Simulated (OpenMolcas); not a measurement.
# Cr⁴⁺ among point charges: CASSCF and CASPT2 levels and susceptibility, part 2 of 2

Aim: the splitting of the states of Cr⁴⁺ in the field of 5 point charges, its lowest levels with spin-orbit coupling and its magnetic susceptibility.

OpenMolcas 26.06; ANO-RCC-VTZP, DKH2, active space 2 electrons in 5 orbitals (3d), orbitals: per spin and parity. Surroundings: 5 point charges of -2 e arranged as a square pyramid (C4v), 1.92 Å from the ion, with the axial distance 1.766 Å. Earlier steps stand in the parts before.

### 6 CASPT2: IPEA 0.25, imaginary shift 0.1 (closed shells correlated: 3s 3p)

a.inp

```
>>> COPY JOB001 $Project.JobIph
&CASPT2
Multistate=10 1 2 3 4 5 6 7 8 9 10
NoMult
Frozen=5
IPEA=0.25
Imaginary=0.1
MaxIter=60
WThr=0.0 0.3 0.05
PrWF=0.5
NoMix
>>> COPY JOB002 $Project.JobIph
&CASPT2
Multistate=15 1 2 3 4 5 6 7 8 9 10 11 12 13 14 15
NoMult
Frozen=5
IPEA=0.25
Imaginary=0.1
MaxIter=60
WThr=0.0 0.3 0.05
PrWF=0.5
NoMix
```

The run is started by

```bash
$ OMP_NUM_THREADS=1 MOLCAS_MEM=1689 MOLCAS_PROJECT=a pymolcas a.inp > a.log
```

Log:

```text
Orbital specifications:
      -----------------------

      Symmetry species                           1
                                                 a
      Frozen orbitals                            5
      Inactive orbitals                          4
      Active orbitals                            5
      Secondary orbitals                        45
      Deleted orbitals                           0
      Number of basis functions                 59
Type of calculation                        SS-CASPT2
      Fock operator                              state-specific
      IPEA shift                                 0.25
      Real shift                                 0.00
      Imaginary shift                            0.10
      The input orbitals will be transformed to quasi-canonical
Reference energy:       -1057.2607750022
      E2 (Non-variational):      -0.3007280638
      Shift correction:          -0.0000630561
      E2 (Variational):          -0.3007911199
      Total energy:           -1057.5615661222
      Residual norm:              0.0000002105
      Reference weight:           0.96153
      Contributions to the CASPT2 correlation energy
      Active & Virtual Only:         -0.0057676756
      One Inactive Excited:          -0.1100491986
      Two Inactive Excited:          -0.1849111896
Reference energy:       -1057.2551643765
      E2 (Non-variational):      -0.2995624165
      Shift correction:          -0.0000627023
      E2 (Variational):          -0.2996251188
      Total energy:           -1057.5547894953
      Residual norm:              0.0000004582
      Reference weight:           0.96184
      Contributions to the CASPT2 correlation energy
      Active & Virtual Only:         -0.0056580863
      One Inactive Excited:          -0.1095379149
      Two Inactive Excited:          -0.1843664153
::    CASPT2 Root  1     Total energy:  -1057.56156612
::    CASPT2 Root  2     Total energy:  -1057.55478950
::    CASPT2 Root  3     Total energy:  -1057.55478950
::    CASPT2 Root  4     Total energy:  -1057.54634130
::    CASPT2 Root  5     Total energy:  -1057.54326281
::    CASPT2 Root  6     Total energy:  -1057.54326282
::    CASPT2 Root  7     Total energy:  -1057.52976038
::    CASPT2 Root  8     Total energy:  -1057.48510852
::    CASPT2 Root  9     Total energy:  -1057.48510851
::    CASPT2 Root 10     Total energy:  -1057.45242850
Orbital specifications:
      -----------------------

      Symmetry species                           1
                                                 a
      Frozen orbitals                            5
      Inactive orbitals                          4
      Active orbitals                            5
      Secondary orbitals                        45
      Deleted orbitals                           0
      Number of basis functions                 59
Type of calculation                        SS-CASPT2
      Fock operator                              state-specific
      IPEA shift                                 0.25
      Real shift                                 0.00
      Imaginary shift                            0.10
      The input orbitals will be transformed to quasi-canonical
Reference energy:       -1057.1867453869
      E2 (Non-variational):      -0.3155372375
      Shift correction:          -0.0000750312
      E2 (Variational):          -0.3156122687
      Total energy:           -1057.5023576557
      Residual norm:              0.0000009094
      Reference weight:           0.95799
      Contributions to the CASPT2 correlation energy
      Active & Virtual Only:         -0.0136257913
      One Inactive Excited:          -0.1090105935
      Two Inactive Excited:          -0.1929008527
Reference energy:       -1057.1830355299
      E2 (Non-variational):      -0.3140634316
      Shift correction:          -0.0000716834
      E2 (Variational):          -0.3141351149
      Total energy:           -1057.4971706448
      Residual norm:              0.0000003339
      Reference weight:           0.95857
      Contributions to the CASPT2 correlation energy
      Active & Virtual Only:         -0.0130546601
      One Inactive Excited:          -0.1094830886
      Two Inactive Excited:          -0.1915256828
::    CASPT2 Root  1     Total energy:  -1057.50235766
::    CASPT2 Root  2     Total energy:  -1057.49717064
::    CASPT2 Root  3     Total energy:  -1057.49386197
::    CASPT2 Root  4     Total energy:  -1057.49387218
::    CASPT2 Root  5     Total energy:  -1057.48828023
::    CASPT2 Root  6     Total energy:  -1057.46620529
::    CASPT2 Root  7     Total energy:  -1057.46351509
::    CASPT2 Root  8     Total energy:  -1057.46352029
::    CASPT2 Root  9     Total energy:  -1057.46033351
::    CASPT2 Root 10     Total energy:  -1057.44606147
::    CASPT2 Root 11     Total energy:  -1057.44339677
::    CASPT2 Root 12     Total energy:  -1057.44342617
::    CASPT2 Root 13     Total energy:  -1057.41662784
::    CASPT2 Root 14     Total energy:  -1057.41658450
::    CASPT2 Root 15     Total energy:  -1057.31033345
```

This run took 5.2 s in all on 1 thread, shared host.

SS-CASPT2: lowest energy less the reference's lowest, -0.3008 hartree; reference weights 0.951 to 0.962.

Spin-free states:

| state | degeneracy | E (cm-1) | free-ion L (%) |
| --- | --- | --- | --- |
| triplet | 1 | 0 | F (97) |
| triplet | 2 | 1487 | F (99) |
| triplet | 1 | 3341 | F (100) |
| triplet | 2 | 4017 | F (98) |
| triplet | 1 | 6981 | F (100) |
| singlet | 1 | 12995 | D (94) |
| singlet | 1 | 14133 | D (83) |
| singlet | 2 | 14858 | D (92) |
| singlet | 1 | 16084 | D (95) |
| triplet | 2 | 16781 | P (98) |
| singlet | 1 | 20929 | G (99) |
| singlet | 2 | 21519 | G (96) |
| singlet | 1 | 22218 | G (94) |
| triplet | 1 | 23953 | P (97) |
| singlet | 1 | 25350 | G (83) |
| singlet | 2 | 25932 | G (96) |
| singlet | 1 | 31810 | G (100) |
| singlet | 1 | 31820 | G (96) |
| singlet | 1 | 55139 | S (97) |

With spin-orbit coupling:

```
E (cm-1)  Degeneracy  2S+1               g
       0           1     3                
      91           2     3  0.00 0.00 3.86
    1540           1     3                
    1620           1     3                
    1660           1     3                
    1680           2     3  0.00 0.00 0.33
    1780           1     3                
    3550           2     3  0.00 0.00 3.18
    3620           1     3                
    3800           1     3                
    3880           1     3                
    4180           2     3  0.00 0.00 4.26
    4580           1     3                
    4580           1     3                
    7220           1     3                
    7220           2     3  0.00 0.00 4.70
   13170           1     1                
   14270           1     1                
   15000           2     1  0.00 0.00 1.82
   16150           1     1                
   16810           1     3                
   16900           1     3                
   17020           2     3  0.00 0.00 1.95
   17160           1     3
```

Powder χT (cm³ K/mol): 0.01 at 2 K, 0.02 at 5 K, 0.04 at 10 K, 0.09 at 20 K, 0.24 at 50 K, 0.42 at 100 K, 0.52 at 150 K, 0.59 at 200 K, 0.65 at 250 K, 0.71 at 300 K.

### 7 The methods side by side

A. CASSCF
B. SS-CASPT2, IPEA 0.25, imaginary shift 0.1 (closed shells correlated: 3s 3p)

```csv
method,ground state,first state of that spin (cm-1),first gap with spin-orbit (cm-1),χT at 300 K
A,triplet,triplet 1231,100.7,0.68
B,triplet,triplet 1487,90.5,0.71
```

### 8 Summary of results

What follows sums up all 2 parts.

| quantity | value |
| --- | --- |
| method | SS-CASPT2, IPEA 0.25, imaginary shift 0.1 (closed shells correlated: 3s 3p) |
| spin-free ground state | triplet, 1-fold in its orbital part |
| first state of the same spin within the active space | triplet at 1490 cm⁻¹ |
| lowest level | 1-fold |
| next level | 90.5 cm⁻¹ |
| χT at 300 K | 0.71 cm³ K/mol |
| effective moment at 300 K | 2.38 μB |

Cost by method:

```csv
method,time of its own steps,time with the reference
A. CASSCF,18 s,18 s
"B. SS-CASPT2, IPEA 0.25, imaginary shift 0.1, +3s 3p",5.2 s,23 s
```

Times are of one thread on a shared host.

What this shows: The spin-free ground state (triplet) comes to 97 % from free-ion F terms and keeps the highest spin of the shell. χT at 300 K is 0.71, against 1.00 cm³ K/mol for the spin alone, so spin-orbit coupling lowers it. The field of point charges can differ much from that of real complexes. This is an electrostatic model: the charges have no orbitals.
